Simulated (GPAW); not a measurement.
## MoOs in GPAW: convergence with convergence criteria

Input of the first run (convergence criteria density=0.001 energy=0.01 eigenstates=0.0001); the others differ in this setting and in those tied to it:

Contents of run.py:

```python
from ase.dft.bandgap import bandgap
from ase.io import read, write
from ase.units import GPa
from gpaw import GPAW, PW

atoms = read('MoOs.xyz')

calc = GPAW(mode=PW(600),
            xc='LDA',
            kpts={'size': (8, 8, 5), 'gamma': True},
            occupations={'name': 'fermi-dirac', 'width': 0.05},
            nbands=27,
            convergence={'density': 0.001, 'energy': 0.01, 'eigenstates': 0.0001},
            maxiter=100,
            txt='gpaw.txt')
atoms.calc = calc
energy = atoms.get_potential_energy()
forces = atoms.get_forces()
stress = atoms.get_stress()
calc.write('gs.gpw')
write('result.traj', atoms)
print(f'Energy: {energy:.6f} eV')
print('Forces (eV/A):')
print(forces.round(4))
print('Stress (GPa):', (stress / GPa).round(3))
print('Fermi level:', round(calc.get_fermi_level(), 4), 'eV')
print(f'Gap: {bandgap(calc)[0]:.4f} eV, direct: {bandgap(calc, direct=True)[0]:.4f} eV')
```

The input MoOs.xyz:

```xyz
2
Lattice="2.7817556855 0.0000000000 0.0000000000 -1.3908778428 2.4090710908 0.0000000000 0.0000000000 0.0000000000 4.5070550000" Properties=species:S:1:pos:R:3 pbc="T T T"
Os    -0.0000000002      1.6060473939      0.0000000000
Mo     1.3908778429      0.8030236969      2.2535275000
```

Potentials or basis: the program's PAW data sets (release 1.2.1) made for this functional, pw.

Run with:

```sh
$ OMP_NUM_THREADS=1 python run.py
```

The cell comes from a database or a generator and needn't be the stable form of this composition.

Hardware: 1 thread of Arm Neoverse V1, on a shared host.

| convergence criteria | energy less the tightest run, at zero smearing (meV/atom) | pressure (GPa) | SCF cycles | CPU time (s) | peak memory (GiB) |
| --- | --- | --- | --- | --- | --- |
| density=0.001 energy=0.01 eigenstates=0.0001 | -0.02 | -18.58 | 8 | 13 | 0.16 |
| default | 0.00 | -18.51 | 10 | 16 | 0.16 |
| density=1e-05 energy=1e-05 | 0.00 | -18.51 | 11 | 16 | 0.15 |
| density=1e-05 forces=0.0001 | 0.00 | -18.51 | 12 | 16 | 0.16 |
| density=1e-06 energy=1e-06 eigenstates=1e-10 | 0.00 | -18.51 | 12 | 18 | 0.16 |

Against the tightest run, the energy stays within 1 meV/atom from density=0.001 energy=0.01 eigenstates=0.0001 on; the pressure stays within 0.1 GPa from density=0.001 energy=0.01 eigenstates=0.0001 on. The tightest run that finished is the yardstick and may itself not be fully converged.

Caveat, for the tightest run too: so large a pressure means that the cell lies far from this level's equilibrium, or that cutoff or potentials fall short. The run has no spin-orbit coupling, so splittings on Os are missing.
